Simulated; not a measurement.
# Molecular dynamics of Mg$_{7}$Si$_{8}$O$_{24}$

input.yaml

```yaml
accuracy: low
crystal:
  lattice:
    - [-4.77972, -2.759573, 4.51894]
    - [4.77972, -2.759573, 4.51894]
    - [0.0, 5.519145, 4.51894]
  atoms:
    - { symbol: Mg, position: [0.3586, 0.3586, 0.3586] }
    - { symbol: Mg, position: [0.6414, 0.6414, 0.6414] }
    - { symbol: Si, position: [0.157, 0.157, 0.157] }
    - { symbol: Si, position: [0.843, 0.843, 0.843] }
    - { symbol: O, position: [0.58135, 0.38555, 0.7579] }
    - { symbol: O, position: [0.7579, 0.58135, 0.38555] }
    - { symbol: O, position: [0.38555, 0.7579, 0.58135] }
    - { symbol: O, position: [0.41865, 0.61445, 0.2421] }
    - { symbol: O, position: [0.2421, 0.41865, 0.61445] }
    - { symbol: O, position: [0.61445, 0.2421, 0.41865] }
    - { symbol: Mg, position: [0.8586, 0.8586, 0.3586] }
    - { symbol: Mg, position: [0.1414, 0.1414, 0.6414] }
    - { symbol: Si, position: [0.657, 0.657, 0.157] }
    - { symbol: Si, position: [0.343, 0.343, 0.843] }
    - { symbol: O, position: [0.08135, 0.88555, 0.7579] }
    - { symbol: O, position: [0.2579, 0.08135, 0.38555] }
    - { symbol: O, position: [0.88555, 0.2579, 0.58135] }
    - { symbol: O, position: [0.91865, 0.11445, 0.2421] }
    - { symbol: O, position: [0.7421, 0.91865, 0.61445] }
    - { symbol: O, position: [0.11445, 0.7421, 0.41865] }
    - { symbol: Mg, position: [0.8586, 0.3586, 0.8586] }
    - { symbol: Mg, position: [0.1414, 0.6414, 0.1414] }
    - { symbol: Si, position: [0.657, 0.157, 0.657] }
    - { symbol: Si, position: [0.343, 0.843, 0.343] }
    - { symbol: O, position: [0.08135, 0.38555, 0.2579] }
    - { symbol: O, position: [0.2579, 0.58135, 0.88555] }
    - { symbol: O, position: [0.88555, 0.7579, 0.08135] }
    - { symbol: O, position: [0.91865, 0.61445, 0.7421] }
    - { symbol: O, position: [0.7421, 0.41865, 0.11445] }
    - { symbol: O, position: [0.11445, 0.2421, 0.91865] }
    - { symbol: Mg, position: [0.3586, 0.8586, 0.8586] }
    - { symbol: Si, position: [0.157, 0.657, 0.657] }
    - { symbol: Si, position: [0.843, 0.343, 0.343] }
    - { symbol: O, position: [0.58135, 0.88555, 0.2579] }
    - { symbol: O, position: [0.7579, 0.08135, 0.88555] }
    - { symbol: O, position: [0.38555, 0.2579, 0.08135] }
    - { symbol: O, position: [0.41865, 0.11445, 0.7421] }
    - { symbol: O, position: [0.2421, 0.91865, 0.11445] }
    - { symbol: O, position: [0.61445, 0.7421, 0.91865] }
basis:
  ecutwfc: 420.0
kpoints:
  mp_grid: { grid: [1, 1, 1] }
hamiltonian:
  xc: pbe
scf:
  occupations: { method: fermi_dirac, width: 0.05 }
  lower_state_search: "off"
md:
  timestep: 1.5
  n_steps: 100
  ensemble: nvt_nose_hoover
  temperature: 900.0
  initial_velocities: maxwell_boltzmann
  seed: 649363
  nose_hoover: { tau: 50.0, chain_length: 3 }
```

Run as:

```bash
$ dft run input.yaml --threads 1 --pin off --max-ram 3072MiB --backend cpu --events-out ev --progress --plain --runs-dir out
```

It starts from an unrelaxed structure (largest force component 2.20 eV/Å).

Output, in part (step lines):

```
md step     0: t =     0.00 fs  T =   900.0 K  F+E_penalty+E_count = -32210.30841470 eV  E_kin = 4.420692 eV  conserved = -32205.88772274 eV  (14 SCF iters)
md step     1: t =     1.50 fs  T =   892.8 K  F+E_penalty+E_count = -32210.27297599 eV  E_kin = 4.385116 eV  conserved = -32205.88786790 eV  (13 SCF iters)
md step     2: t =     3.00 fs  T =   850.5 K  F+E_penalty+E_count = -32210.06428258 eV  E_kin = 4.177550 eV  conserved = -32205.88684607 eV  (13 SCF iters)
md step     3: t =     4.50 fs  T =   777.1 K  F+E_penalty+E_count = -32209.70095448 eV  E_kin = 3.816932 eV  conserved = -32205.88465628 eV  (13 SCF iters)
md step     4: t =     6.00 fs  T =   680.3 K  F+E_penalty+E_count = -32209.22069207 eV  E_kin = 3.341306 eV  conserved = -32205.88137454 eV  (13 SCF iters)
md step     5: t =     7.50 fs  T =   571.2 K  F+E_penalty+E_count = -32208.67859031 eV  E_kin = 2.805852 eV  conserved = -32205.87723879 eV  (8 SCF iters)
md step     6: t =     9.00 fs  T =   463.8 K  F+E_penalty+E_count = -32208.14279011 eV  E_kin = 2.278284 eV  conserved = -32205.87274724 eV  (6 SCF iters)
md step     7: t =    10.50 fs  T =   372.6 K  F+E_penalty+E_count = -32207.68601415 eV  E_kin = 1.830352 eV  conserved = -32205.86871753 eV  (7 SCF iters)
[... lines left out ...]
md step    97: t =   145.50 fs  T =   795.2 K  F+E_penalty+E_count = -32206.64794877 eV  E_kin = 3.905782 eV  conserved = -32205.86320801 eV  (8 SCF iters)
md step    98: t =   147.00 fs  T =   808.2 K  F+E_penalty+E_count = -32206.67350619 eV  E_kin = 3.969968 eV  conserved = -32205.86349959 eV  (8 SCF iters)
```

The steps, from the saved trajectory:

```json
{"time (fs)": "0.0", "T (K)": "900", "potential energy less start (eV)": "0.000", "conserved less start (meV/atom)": "0.00"}
{"time (fs)": "4.5", "T (K)": "777", "potential energy less start (eV)": "0.607", "conserved less start (meV/atom)": "0.08"}
{"time (fs)": "9.0", "T (K)": "464", "potential energy less start (eV)": "2.166", "conserved less start (meV/atom)": "0.38"}
{"time (fs)": "13.5", "T (K)": "285", "potential energy less start (eV)": "3.066", "conserved less start (meV/atom)": "0.56"}
{"time (fs)": "18.0", "T (K)": "410", "potential energy less start (eV)": "2.480", "conserved less start (meV/atom)": "0.30"}
{"time (fs)": "22.5", "T (K)": "600", "potential energy less start (eV)": "1.615", "conserved less start (meV/atom)": "0.09"}
{"time (fs)": "27.0", "T (K)": "624", "potential energy less start (eV)": "1.612", "conserved less start (meV/atom)": "0.18"}
{"time (fs)": "31.5", "T (K)": "530", "potential energy less start (eV)": "2.193", "conserved less start (meV/atom)": "0.37"}
{"time (fs)": "36.0", "T (K)": "499", "potential energy less start (eV)": "2.456", "conserved less start (meV/atom)": "0.42"}
{"time (fs)": "40.5", "T (K)": "590", "potential energy less start (eV)": "2.123", "conserved less start (meV/atom)": "0.32"}
{"time (fs)": "45.0", "T (K)": "689", "potential energy less start (eV)": "1.770", "conserved less start (meV/atom)": "0.22"}
{"time (fs)": "49.5", "T (K)": "679", "potential energy less start (eV)": "1.949", "conserved less start (meV/atom)": "0.31"}
{"time (fs)": "54.0", "T (K)": "621", "potential energy less start (eV)": "2.342", "conserved less start (meV/atom)": "0.42"}
{"time (fs)": "58.5", "T (K)": "624", "potential energy less start (eV)": "2.417", "conserved less start (meV/atom)": "0.40"}
{"time (fs)": "63.0", "T (K)": "668", "potential energy less start (eV)": "2.285", "conserved less start (meV/atom)": "0.31"}
{"time (fs)": "67.5", "T (K)": "674", "potential energy less start (eV)": "2.350", "conserved less start (meV/atom)": "0.38"}
{"time (fs)": "72.0", "T (K)": "675", "potential energy less start (eV)": "2.426", "conserved less start (meV/atom)": "0.37"}
{"time (fs)": "76.5", "T (K)": "671", "potential energy less start (eV)": "2.532", "conserved less start (meV/atom)": "0.36"}
{"time (fs)": "81.0", "T (K)": "638", "potential energy less start (eV)": "2.783", "conserved less start (meV/atom)": "0.43"}
{"time (fs)": "85.5", "T (K)": "627", "potential energy less start (eV)": "2.924", "conserved less start (meV/atom)": "0.44"}
{"time (fs)": "90.0", "T (K)": "648", "potential energy less start (eV)": "2.916", "conserved less start (meV/atom)": "0.44"}
{"time (fs)": "94.5", "T (K)": "691", "potential energy less start (eV)": "2.810", "conserved less start (meV/atom)": "0.43"}
{"time (fs)": "99.0", "T (K)": "740", "potential energy less start (eV)": "2.686", "conserved less start (meV/atom)": "0.41"}
{"time (fs)": "103.5", "T (K)": "784", "potential energy less start (eV)": "2.593", "conserved less start (meV/atom)": "0.41"}
{"time (fs)": "108.0", "T (K)": "817", "potential energy less start (eV)": "2.558", "conserved less start (meV/atom)": "0.40"}
{"time (fs)": "112.5", "T (K)": "830", "potential energy less start (eV)": "2.625", "conserved less start (meV/atom)": "0.41"}
{"time (fs)": "117.0", "T (K)": "811", "potential energy less start (eV)": "2.835", "conserved less start (meV/atom)": "0.38"}
{"time (fs)": "121.5", "T (K)": "727", "potential energy less start (eV)": "3.366", "conserved less start (meV/atom)": "0.52"}
{"time (fs)": "126.0", "T (K)": "683", "potential energy less start (eV)": "3.691", "conserved less start (meV/atom)": "0.62"}
{"time (fs)": "130.5", "T (K)": "753", "potential energy less start (eV)": "3.453", "conserved less start (meV/atom)": "0.52"}
{"time (fs)": "135.0", "T (K)": "834", "potential energy less start (eV)": "3.176", "conserved less start (meV/atom)": "0.42"}
{"time (fs)": "139.5", "T (K)": "825", "potential energy less start (eV)": "3.354", "conserved less start (meV/atom)": "0.52"}
{"time (fs)": "144.0", "T (K)": "792", "potential energy less start (eV)": "3.635", "conserved less start (meV/atom)": "0.62"}
{"time (fs)": "148.5", "T (K)": "831", "potential energy less start (eV)": "3.564", "conserved less start (meV/atom)": "0.60"}
```

All steps were run. The conserved energy stayed within 0.63 meV per atom of its start (net change 0.56 meV per atom), so the integration is sound. The mean temperature of the second half is 17 % below the set value. A run of 0.15 ps of so small a system gives no equilibrium averages. Limits of this set-up: coarse k mesh, low accuracy level.

Mean squared displacements from the first frame to the last, about the centre of mass: Mg 0.04 Å², Si 0.02 Å², O 0.03 Å².

Last frame:

```xyz
39
Lattice="-4.7797 -2.7596 4.5189 4.7797 -2.7596 4.5189 0.0000 5.5191 4.5189" Properties=species:S:1:pos:R:3
Mg -0.128 -0.038 4.971
Mg -0.049 -0.064 8.575
Si -0.023 -0.086 2.230
Si -0.102 -0.032 11.292
O -0.965 1.639 7.840
O -0.918 -1.613 7.684
O 1.820 0.116 7.771
O 0.906 -1.583 5.797
O 0.778 1.524 5.935
O -1.757 -0.156 5.808
Mg 0.243 -2.765 9.350
Mg 0.031 2.836 4.227
Si -0.003 -2.782 6.550
Si 0.062 2.807 6.873
O 3.867 1.530 7.811
O -0.697 1.293 3.351
O -3.024 0.146 7.691
O -3.933 -1.713 5.847
O 0.935 -1.215 10.257
O 3.157 -0.071 5.799
Mg -2.478 1.595 9.185
Mg 2.397 -1.365 3.989
Si -2.265 1.321 6.667
Si 2.410 -1.368 6.989
O 1.598 0.245 3.393
O 1.628 2.480 7.763
O -0.532 -4.111 7.849
O -1.523 -0.178 10.227
O -1.676 -2.650 5.997
O 0.616 4.035 5.802
Mg 2.330 1.381 9.482
Si 2.433 1.396 6.737
Si -2.496 -1.308 6.806
O 1.255 -2.503 7.765
O -3.358 2.647 7.611
O -0.458 -1.464 3.347
O -1.327 2.557 5.838
O 3.169 -2.564 5.887
O 0.474 1.394 10.176
```

Time of the run: 6.3 min on 1 thread of Intel(R) Xeon(R) Platinum 8375C CPU @ 2.90GHz (Ice Lake), with other jobs on the host, peak memory 0.56 GiB.
